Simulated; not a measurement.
# AlN: interstitial N, part 2 of 3

Aim: put interstitial N into a supercell of AlN, relax it, and see where its spin, its levels and any extra charge sit.

DFT PBE, scalar-relativistic, plane waves, PAW. The steps go on from the part before.

### Step 4. The neutral defect

input.yaml reads:

```yaml
crystal:
  lattice:
    - [0.0, 6.551981, 6.551981]
    - [6.551981, 0.0, 6.551981]
    - [6.551981, 6.551981, 0.0]
  atoms:
    - { symbol: Al, position: [6.33166e-05, -8.3105e-06, -9.96557e-05] }
    - { symbol: Al, position: [-0.0008949733, -0.000999769, 0.3325551566], spin: 0.2 }
    - { symbol: Al, position: [-0.000867505, -0.0009039863, 0.6690660315], spin: 0.2 }
    - { symbol: Al, position: [0.0004422214, 0.3348359005, -0.0036635512] }
    - { symbol: Al, position: [-0.000883874, 0.3359144004, 0.3324470749], spin: 0.2 }
    - { symbol: Al, position: [0.0003850059, 0.3348409898, 0.6683081102] }
    - { symbol: Al, position: [5.6757e-05, 0.6665597934, -0.0001048428] }
    - { symbol: Al, position: [3.12546e-05, 0.6665072872, 0.3334431993] }
    - { symbol: Al, position: [0.000373888, 0.6629116367, 0.6683186461] }
    - { symbol: Al, position: [0.3349084903, 0.0003338258, -0.0036459568] }
    - { symbol: Al, position: [0.3358771685, -0.0009243969, 0.332454], spin: 0.2 }
    - { symbol: Al, position: [0.3348989074, 0.0002994388, 0.6683016079] }
    - { symbol: Al, position: [0.3349353826, 0.3348829921, -0.0036723506] }
    - { symbol: Al, position: [0.3349034354, 0.3348286535, 0.3338698111] }
    - { symbol: Al, position: [0.3332895318, 0.3332171558, 0.6667267597] }
    - { symbol: Al, position: [0.3331347582, 0.6666184939, 0.0001052636] }
    - { symbol: Al, position: [0.334898141, 0.6628587918, 0.3338815905] }
    - { symbol: Al, position: [0.3349268694, 0.662965028, 0.6683021099] }
    - { symbol: Al, position: [0.6665970172, -1.3088e-06, -0.0001037713] }
    - { symbol: Al, position: [0.666549392, -2.27056e-05, 0.3334534818] }
    - { symbol: Al, position: [0.6629857293, 0.000289336, 0.668320998] }
    - { symbol: Al, position: [0.6666942917, 0.3330717656, 0.0001021684] }
    - { symbol: Al, position: [0.6629161282, 0.3348256274, 0.3338937916] }
    - { symbol: Al, position: [0.6630021566, 0.3348718661, 0.6683088676] }
    - { symbol: Al, position: [0.6666943891, 0.6666062416, 0.0001195808] }
    - { symbol: Al, position: [0.6665582887, 0.6665275994, 0.3334381436] }
    - { symbol: Al, position: [0.6666902945, 0.6666146839, 0.6665456821] }
    - { symbol: "N", position: [0.2585919485, 0.2585416237, 0.2413847787], spin: 0.16 }
    - { symbol: "N", position: [0.2501696121, 0.2500877509, 0.5836188496] }
    - { symbol: "N", position: [0.2501842371, 0.2500882423, 0.9161109396] }
    - { symbol: "N", position: [0.2495583726, 0.5833021555, 0.250307731] }
    - { symbol: "N", position: [0.2501653325, 0.582584114, 0.583630088] }
    - { symbol: "N", position: [0.2495818304, 0.5833315475, 0.9167683959] }
    - { symbol: "N", position: [0.2585783293, 0.9079412853, 0.241412765], spin: 0.16 }
    - { symbol: "N", position: [0.258588042, 0.9080082951, 0.5918605697], spin: 0.16 }
    - { symbol: "N", position: [0.2495812241, 0.9168001992, 0.9167692417] }
    - { symbol: "N", position: [0.5833730749, 0.2494968804, 0.2503047938] }
    - { symbol: "N", position: [0.5826648962, 0.2500809278, 0.5836349018] }
    - { symbol: "N", position: [0.5833910717, 0.2495229088, 0.9167719012] }
    - { symbol: "N", position: [0.5833685962, 0.5832950055, 0.2503216712] }
    - { symbol: "N", position: [0.58338638, 0.5833279033, 0.5829634504] }
    - { symbol: "N", position: [0.5833025849, 0.5832204319, 0.916740391] }
    - { symbol: "N", position: [0.5845862869, 0.9161680575, 0.2495691597] }
    - { symbol: "N", position: [0.5833648097, 0.9167974582, 0.5829735079] }
    - { symbol: "N", position: [0.583372469, 0.9167962412, 0.9167955884] }
    - { symbol: "N", position: [0.9080089441, 0.2585165451, 0.2414129054], spin: 0.16 }
    - { symbol: "N", position: [0.908039338, 0.2585591409, 0.5918821607], spin: 0.16 }
    - { symbol: "N", position: [0.916874827, 0.2495135121, 0.9167789356] }
    - { symbol: "N", position: [0.9161949782, 0.5845884964, 0.2495500349] }
    - { symbol: "N", position: [0.91687394, 0.5833051619, 0.5829667531] }
    - { symbol: "N", position: [0.916882209, 0.5832965246, 0.9167956109] }
    - { symbol: "N", position: [0.916206257, 0.9161708059, 0.2495589483] }
    - { symbol: "N", position: [0.9080120537, 0.9079471852, 0.5919290816], spin: 0.16 }
    - { symbol: "N", position: [0.9162591818, 0.9162136734, 0.9178340593] }
    - { symbol: "N", position: [0.0833523396, 0.0834212281, 0.4164517775], spin: 1.18 }
magnetization:
  spin_polarized: true
basis:
  ecutwfc: 420
  fft_grid_basis: typed
kpoints:
  mp_grid: { grid: [2, 2, 2] }
hamiltonian:
  xc: pbe
  pseudopotentials: { kind: paw }
scf:
  occupations: { method: gaussian, width: 0.05 }
output:
  forces: true
  stress: false
  eigenvalues: true
  bader: true
  write_density: true
  volumetric_format: npy
  populations: true
```

Launch:

```
dft run input.yaml --threads 4 --pin off --max-ram 10240MiB --backend cpu --events-out ev --progress --plain --runs-dir out
```

Standard output:

```text
Warning: RAYON_NUM_THREADS=4 ignored (pool sized by the plan → 4); use --threads N
Engine: dft, aarch64-unknown-linux-gnu
Pseudopotentials: kind: paw
Pseudopotential: Al, paw, valence charge 3, recommended cutoff 420 eV (normal), Al.paw
Pseudopotential: N, paw, valence charge 5, recommended cutoff 420 eV (normal), N.paw
Functional definition: PBE
  parameter kappa = 0.804
  parameter beta = 0.06672455060314922
  exchange = pbe_x(kappa = kappa, mu = beta*pi^2/3)
  correlation = pbe_c(beta = beta)
Crystal: 55 atoms, lattice volume = 562.533 Å³
Basis set: ecut = 420 eV, 10969 PW (Γ), exchange–correlation on 128×128×128 points (8 copies of the dense FFT grid, shifted against one another)
Bands: 167, of which v1, the nominal top of the filled ones, is band 111 counted from 1 (110 counted from 0)
Symmetry: 1 space group operations
Space group: P1 (ITA 1), of the structure as read, at distance tolerance 8.3e-5 Å
Magnetic group: BNS 1.1 (UNI 1), of the structure as read, at distance tolerance 8.3e-5 Å
k-points: 8
Non-local potential: Al, projectors of the file, l = 0: 2, l = 1: 2, l = 2: 1
Non-local potential: N, projectors of the file, l = 0: 2, l = 1: 2, l = 2: 1
PAW form: soft (Blöchl's): semilocal exchange-correlation on the pseudo side does not see the compensation charge
PAW one-centre angular grid: Al, 110 points (default); XC on 64 Gauss nodes
PAW one-centre angular grid: N, 110 points (default); XC on 64 Gauss nodes
Initial density: superposition of atomic densities (chi_scale 0.1, normalization cell, long waves kept (reshape's long-wave potential 0.14 eV rms))
Starting moments: Σ|m| = 2.94 μB on 11 of 55 sites
Initial wavefunctions: pseudopotential atomic-orbital guess
Functional: x = pbe(κ = 0.804, μ = 0.2195149727645171), c = pbe(β = 0.06672455060314922)
SCF iter   1: F=—  HF=-25368.465019 eV  |F-HF|=—  |Δ(HF+E_count)|=         —  Δρ=7.10e-2 (↑7.10e-2 ↓6.97e-2)  dr2=1.33e2  dr2_m=4.71e-1  M=3.000 μB ∫|m|=3.051 μB  β_m=0.30  ethr=3.10e-3  ⟨swp⟩=5.4  Hψ=10422  notcnv=0  defer=432
preconditioner: auto → Resta (q_TF=auto, 2.335 Å⁻¹)  ε∞=3.6  [insulator: Δε(μ)=0.774 eV  Ē_g=14.385 eV  σ=0.050 eV  W_gap=1.00  n_scr=112 (ndim 8)  ℏωp=23.3 eV  f_vac=0.000  D(μ)=0.00/eV (n_scr^D=0)  ε∞_Penn≈3.6]
spin=Collinear: Resta preconditioning applied to the charge; magnetization (m = ρ↑ − ρ↓) channel mixes plain (no charge-response kernel on spin).
SCF iter   2: F=—  HF=-25338.094694 eV  |F-HF|=—  |Δ(HF+E_count)|=    3.04e1  Δρ=3.43e-2 (↑3.43e-2 ↓3.25e-2)  dr2=3.04e1  dr2_m=1.60e-1  M=3.000 μB ∫|m|=3.040 μB  β_m=0.30  ethr=3.10e-3  ⟨swp⟩=3.0  Hψ=5040  notcnv=0  defer=796
SCF iter   3: F=—  HF=-25330.256216 eV  |F-HF|=—  |Δ(HF+E_count)|=    7.84e0  Δρ=1.72e-2 (↑1.71e-2 ↓1.72e-2)  dr2=3.30e0  dr2_m=6.40e-2  M=3.000 μB ∫|m|=3.043 μB  β_m=0.30  ethr=3.10e-3  ⟨swp⟩=2.5  Hψ=4299  notcnv=0  defer=796
[... 5 lines left out ...]
spin-set hold released at iteration 7 (site moments contracting): the magnetisation degrees of freedom join the quasi-Newton model from the next iteration; the mixer history was flushed
[... 3 lines left out ...]
SCF iter  11: F=—  HF=-25329.899174 eV  |F-HF|=—  |Δ(HF+E_count)|=   9.17e-4  Δρ=1.80e-5 (↑1.20e-5 ↓1.80e-5)  dr2=3.61e-6  dr2_m=5.71e-7  M=3.000 μB ∫|m|=3.116 μB  β_m=0.74  ethr=2.79e-9  ⟨swp⟩=2.0  Hψ=4060  notcnv=0  defer=796
SCF iter  12: F=—  HF=-25329.899175 eV  |F-HF|=—  |Δ(HF+E_count)|=   1.86e-7  Δρ=4.59e-6 (↑4.59e-6 ↓3.94e-6)  dr2=1.89e-7  dr2_m=4.04e-8  M=3.000 μB ∫|m|=3.116 μB  β_m=0.81  ethr=1.63e-9  ⟨swp⟩=2.0  Hψ=3416  notcnv=0  defer=796
SCF iter  13: F=-25329.899175 eV  HF=-25329.899175 eV  |F-HF|=9.84e-9  |Δ(HF+E_count)|=   5.01e-8  Δρ=1.16e-6 (↑1.16e-6 ↓1.06e-6)  dr2=1.92e-8  dr2_m=2.28e-9  M=3.000 μB ∫|m|=3.116 μB  ethr=4.52e-11  ⟨swp⟩=18.1  Hψ=19279  notcnv=0
SCF 1 converged in 13 iterations: F = -25329.899175 eV  dr2 = 1.92e-8
SCF converged after 13 iterations
Magnetization: 3.0000 μB (112.0000 up, 109.0000 down)
Absolute magnetization: 3.1205 μB (∫|ρ↑−ρ↓|, with the PAW one-centre terms)
Spin contamination: 0.0081 ħ² per cell (⟨S²⟩ above its minimum at these occupations)
Per-site moments (μB) at R_I (Å): [(8.94775597389391e-5, 0.7786955216285532), (0.005443447279605319, 0.7762192069116626), (0.005444513951019732, 0.7763553417865359), (0.0025686345832638202, 0.765660575771826), (0.0054494823642326565, 0.7760621526912358), (0.002563747477974549, 0.7655767106409325), (8.964867523757648e-5, 0.7787178971245489), (8.995961372728734e-5, 0.7787131359021721), (0.002556544836059232, 0.765524210930603), (0.0025592988490082628, 0.765599944093031), (0.005450698025702865, 0.7761714428943044), (0.0025567007335455957, 0.7655364493076092), (0.002572079806770086, 0.7655919663674651), (0.002580088050284318, 0.7656902965529998), (9.162086037305367e-5, 0.7781940828578496), (-8.254548726662779e-6, 0.7807237816471823), (0.0025768967894671284, 0.7656845596221399), (0.0025660156465259027, 0.7655328247638081), (8.9514331412241e-5, 0.7787152202354041), (8.982068137047373e-5, 0.7787007527288681), (0.002551056314325926, 0.7654929145231625), (-8.337242707392829e-6, 0.7806639847371502), (0.0025810372028985105, 0.7657180668123581), (0.0025673492784934644, 0.7655194534526394), (-8.212898723542532e-6, 0.7806893771524225), (8.997828110182224e-5, 0.7787186062269336), (-8.205077715640227e-6, 0.7807399511106909), (0.16225468866377937, 0.7655919663674651), (0.0007098891350344709, 0.7781940828578496), (0.0007153917465131047, 0.7782781770399644), (0.009924025871471127, 0.7755087608733034), (0.0007065629061867186, 0.7782244326232627), (0.009871723123484053, 0.7754410030934569), (0.1616619232361699, 0.765599944093031), (0.16061922010006585, 0.7655328247638081), (0.009842405205700478, 0.7754306549663693), (0.009938984868301666, 0.7754794883366914), (0.0007099546082748136, 0.7782506690135138), (0.009895600911286355, 0.7754635553101716), (0.009912439297641983, 0.7755065005492331), (0.009849005660195564, 0.7754621671896682), (-0.0005447427736710234, 0.7806639847371502), (0.00198261647499717, 0.7761714428943044), (0.009827971540016562, 0.7754753055923137), (0.009848099047613796, 0.7754895124079375), (0.16219586541945066, 0.765660575771826), (0.16110076897686204, 0.7655194534526394), (0.00988251700101852, 0.775436605497246), (0.0019904182148016416, 0.7760621526912358), (0.009847868910485112, 0.775469745499139), (0.00986434571938256, 0.7754795455072008), (0.0019797874585014068, 0.7762192069116626), (0.16044549848569523, 0.7654929145231625), (0.0019690003100718756, 0.7763553417865359), (1.1778077902927977, 0.7879808940154447)]
Free energy (F): -25329.899175 eV
Harris-Foulkes:  -25329.899175 eV  (|F-HF|=9.84e-9)
Internal energy: -25329.899175 eV  (E = F + TS)
E sigma→0 (E₀):  -25329.899175 eV
Fermi energy:    8.451309 eV
--- Per-component energies (eV) ---
  E_band       = 444.641127
  E_kinetic    = 4449.479308
  E_local      = -6235.701564  (includes V_loc(G=0)·N_el)
  E_nonlocal   = 1550.493014
  E_hartree    = 2162.603920
  E_xc         = -2812.950111
  E_vxc        = -2995.547888  (∫ρ·V_xc dr)
  E_paw        = -16198.619131  (= ΣΔE_a)
  E_vpaw       = -649.286682  (= ΣTr[D̂ρ^β])
  E_aug_tail   = 0.002739  (compensation charges beyond the density's cutoff)
  E_ewald      = -8245.207349
  E_smearing   = -0.000000  (= −TS)
  E_closure    = 0.000000  (closes the sum)
  Σ components = -25329.899175   (vs F -25329.899175, Δ=0.00e0)
--- Forces (eV/Å), atoms counted from 1 ---
  atom   1  Al     0.00173202     0.00018262    -0.00735160
  atom   2  Al     0.00363831    -0.00012851     0.00959185
  atom   3  Al    -0.00316920    -0.00133478     0.00743876
  atom   4  Al     0.01059628     0.00085123    -0.00809559
  atom   5  Al    -0.00649197     0.00044698    -0.00984632
  atom   6  Al     0.00102425    -0.00291647    -0.00368838
  atom   7  Al     0.00480666    -0.00133929    -0.00174003
  atom   8  Al     0.00048200    -0.00722047     0.00261050
  atom   9  Al     0.00364106    -0.00038664    -0.00099355
  atom  10  Al     0.00011574     0.00841827    -0.00481849
  atom  11  Al     0.00156837    -0.00220357    -0.00630148
  atom  12  Al    -0.00265849     0.00149141    -0.00228065
  atom  13  Al     0.00342254     0.00487254    -0.00105983
  atom  14  Al    -0.00741247    -0.00772107     0.00294085
  atom  15  Al     0.00172491     0.00328509     0.00070802
  atom  16  Al     0.00343612     0.00056508    -0.00192273
  atom  17  Al    -0.00122765    -0.00827886     0.00992153
  atom  18  Al     0.00053987    -0.00189740     0.00025821
  atom  19  Al     0.00086246     0.00721482    -0.00174174
  atom  20  Al    -0.00824773    -0.00097135     0.00144469
  atom  21  Al     0.00004273     0.00230012    -0.00162357
  atom  22  Al    -0.00048434     0.00422784    -0.00341502
  atom  23  Al    -0.00944552     0.00017458     0.01183736
  atom  24  Al    -0.00125338     0.00070998     0.00030713
  atom  25  Al     0.00367740     0.00332181     0.00074578
  atom  26  Al    -0.00154918    -0.00276779     0.00336466
  atom  27  Al    -0.00016624    -0.00077926     0.00161219
  atom  28  N      0.00354159     0.00193951     0.00524151
  atom  29  N      0.00075139    -0.00009107     0.00018202
  atom  30  N     -0.00358738    -0.00407460     0.00409753
  atom  31  N     -0.00089757     0.00075526    -0.00064383
  atom  32  N      0.00005790     0.00137738    -0.00086722
  atom  33  N     -0.00017759    -0.00089933     0.00116916
  atom  34  N     -0.00186016     0.00238375    -0.00225410
  atom  35  N      0.00212430     0.00519760    -0.00252984
  atom  36  N     -0.00166236    -0.00161306     0.00011095
  atom  37  N      0.00137724    -0.00163445    -0.00119313
  atom  38  N      0.00213393    -0.00112504    -0.00163686
  atom  39  N     -0.00050076    -0.00082996     0.00103686
  atom  40  N      0.00046767    -0.00018569    -0.00029800
  atom  41  N      0.00054509     0.00027627    -0.00030149
  atom  42  N     -0.00175928    -0.00347257     0.00160627
  atom  43  N     -0.00049369    -0.00026681     0.00190630
  atom  44  N      0.00033022     0.00068003    -0.00013696
  atom  45  N     -0.00206935    -0.00071719     0.00162698
  atom  46  N      0.00260068    -0.00289920    -0.00020783
  atom  47  N      0.00367817     0.00272241     0.00004595
  atom  48  N     -0.00285129    -0.00214656     0.00125368
  atom  49  N      0.00020909     0.00148250     0.00180439
  atom  50  N      0.00021426     0.00012308    -0.00041788
  atom  51  N     -0.00049277    -0.00215384     0.00260461
  atom  52  N     -0.00026348     0.00244586    -0.00235165
  atom  53  N      0.00080705     0.00265410     0.00252990
  atom  54  N     -0.00065594    -0.00082110    -0.00262675
  atom  55  N     -0.00077145     0.00077704    -0.00760366
  max |Σ_I F_I| component: 4.94e-5 eV/Å
--- Band table (eV; the first three rows and the last of 16) ---
[... 4 lines left out ...]
--- Löwdin populations: 55 sites ---
  site symbol       q [e]    m [muB]
     0     Al      1.9172     0.0003
     1     Al      1.9098    -0.0189
     2     Al      1.9097    -0.0188
     3     Al      1.9221     0.0055
     4     Al      1.9097    -0.0189
     5     Al      1.9222     0.0055
     6     Al      1.9172     0.0003
     7     Al      1.9172     0.0003
     8     Al      1.9221     0.0055
     9     Al      1.9220     0.0055
    10     Al      1.9097    -0.0189
    11     Al      1.9221     0.0055
    12     Al      1.9220     0.0056
    13     Al      1.9222     0.0056
    14     Al      1.9278     0.0003
    15     Al      1.9149    -0.0008
    16     Al      1.9222     0.0056
    17     Al      1.9221     0.0056
    18     Al      1.9172     0.0003
    19     Al      1.9172     0.0003
    20     Al      1.9221     0.0055
    21     Al      1.9148    -0.0008
    22     Al      1.9222     0.0056
    23     Al      1.9221     0.0056
    24     Al      1.9149    -0.0008
    25     Al      1.9171     0.0003
    26     Al      1.9149    -0.0008
    27      N      5.9397     0.2177
    28      N      6.0166     0.0019
    29      N      6.0167     0.0019
    30      N      6.0178     0.0133
    31      N      6.0166     0.0019
    32      N      6.0179     0.0132
    33      N      5.9400     0.2169
    34      N      5.9407     0.2155
    35      N      6.0179     0.0132
    36      N      6.0178     0.0133
    37      N      6.0166     0.0019
    38      N      6.0179     0.0133
    39      N      6.0178     0.0133
    40      N      6.0179     0.0132
    41      N      6.0143    -0.0007
    42      N      6.0160     0.0038
    43      N      6.0179     0.0132
    44      N      6.0178     0.0132
    45      N      5.9396     0.2177
    46      N      5.9404     0.2162
    47      N      6.0179     0.0133
    48      N      6.0161     0.0038
    49      N      6.0179     0.0132
    50      N      6.0178     0.0132
    51      N      6.0160     0.0038
    52      N      5.9409     0.2153
    53      N      6.0159     0.0038
    54      N      5.5041     1.4862
  spilling = 0.007695 (of n_electrons = 221.000000)
--- Bader charges: 55 sites ---
  site symbol  charge [e]  shift [e]    m [muB]
     0     Al      2.4301     0.0013     0.0003
     1     Al      2.4383     0.0015     0.0045
     2     Al      2.4383     0.0015     0.0045
     3     Al      2.4320     0.0015     0.0041
     4     Al      2.4382     0.0015     0.0045
     5     Al      2.4320     0.0014     0.0041
     6     Al      2.4300     0.0013     0.0003
     7     Al      2.4300     0.0013     0.0003
     8     Al      2.4319     0.0014     0.0041
     9     Al      2.4320     0.0015     0.0041
    10     Al      2.4383     0.0015     0.0045
    11     Al      2.4319     0.0015     0.0041
    12     Al      2.4320     0.0015     0.0041
    13     Al      2.4319     0.0014     0.0041
    14     Al      2.4277     0.0013     0.0002
    15     Al      2.4295     0.0012    -0.0001
    16     Al      2.4319     0.0014     0.0041
    17     Al      2.4320     0.0015     0.0041
    18     Al      2.4300     0.0013     0.0003
    19     Al      2.4301     0.0013     0.0003
    20     Al      2.4320     0.0014     0.0040
    21     Al      2.4295     0.0012    -0.0001
    22     Al      2.4319     0.0014     0.0041
    23     Al      2.4319     0.0015     0.0041
    24     Al      2.4295     0.0012    -0.0001
    25     Al      2.4301     0.0013     0.0003
    26     Al      2.4295     0.0012    -0.0001
    27      N     -2.2435     0.0012     0.2206
    28      N     -2.4314     0.0012     0.0009
    29      N     -2.4314     0.0012     0.0009
    30      N     -2.4259     0.0013     0.0154
    31      N     -2.4314     0.0012     0.0009
    32      N     -2.4260     0.0013     0.0153
    33      N     -2.2441     0.0012     0.2198
    34      N     -2.2453     0.0012     0.2184
    35      N     -2.4260     0.0013     0.0152
    36      N     -2.4258     0.0013     0.0154
    37      N     -2.4314     0.0012     0.0009
    38      N     -2.4259     0.0013     0.0153
    39      N     -2.4259     0.0013     0.0153
    40      N     -2.4260     0.0013     0.0152
    41      N     -2.4277     0.0012    -0.0006
    42      N     -2.4276     0.0014     0.0025
    43      N     -2.4260     0.0013     0.0152
    44      N     -2.4259     0.0013     0.0152
    45      N     -2.2434     0.0012     0.2205
    46      N     -2.2448     0.0012     0.2191
    47      N     -2.4259     0.0013     0.0153
    48      N     -2.4276     0.0014     0.0026
    49      N     -2.4260     0.0013     0.0152
    50      N     -2.4259     0.0013     0.0153
    51      N     -2.4275     0.0014     0.0025
    52      N     -2.2457     0.0012     0.2181
    53      N     -2.4275     0.0014     0.0025
    54      N     -1.2209     0.0022     1.4183
  estimated error of the sums over rays = 5.2e-4 e
```

Run time: 3.2 min. Hardware: 4 threads of Arm Neoverse V2, shared host; peak memory 2.7 GiB.

Spin density, up less down.

Spin density, up less down in a lattice plane of the grid's cell (edges 9.27 and 9.27 Å, at 0.083 of the third edge), which holds N.

Ten even steps from '0' (0.00 e/Å³) to '9' (1.15 e/Å³):
```
000000000000000000000000
000000000000000000000000
000000000000000000000000
000000000000000000000000
000000000000000000000000
000000000000000000000000
000000000000000000000000
000000000000000000000000
000000000000000000000000
131000000000000000000000
289400000000000000000000
169820000000000000000000
014420000000000000000000
000000000000000000000000
000000000000000000000000
000000000000000000000000
000000000000000000000000
000000000000000000000000
000000000000000000000000
000000000000000000000000
```
Columns run along the first of these edges and rows up along the second, over one cell in 24 and 20 even steps from the bottom left corner. Atoms in the plane (fractional): N at (0.08, 0.42).

How large is the moment, and where does it sit?

- The supercell carries 3.0 μB.
- The unpaired spin is localised: about 90 % lies on the atoms within 3.2 Å of the site, which are 20 % of all atoms; mostly on the N atom at the site (45 %) and six N atoms 2.3 Å from the site (45 % together).

Density of the defect cell less that of the perfect one in a lattice plane of the grid's cell (edges 9.27 and 9.27 Å, at 0.083 of the third edge), which holds N.

Ten even steps from '0' (-0.04 e/Å³) to '9' (3.56 e/Å³):
```
000000000000000000000000
000000000000000000000000
000000000000000000000000
000000000000000000000000
000000000000000000000000
000000000000000000000000
000000000000000000000000
000000000000000000000000
000000000000000000000000
232000000000000000000000
388410000000000000000000
169830000000000000000000
014520000000000000000000
000000000000000000000000
000000000000000000000000
000000000000000000000000
000000000000000000000000
000000000000000000000000
000000000000000000000000
000000000000000000000000
```
Columns run along the first of these edges and rows up along the second, over one cell in 24 and 20 even steps from the bottom left corner. Atoms in the plane (fractional): N at (0.08, 0.42).

(Part 2 of 3 ends here.)
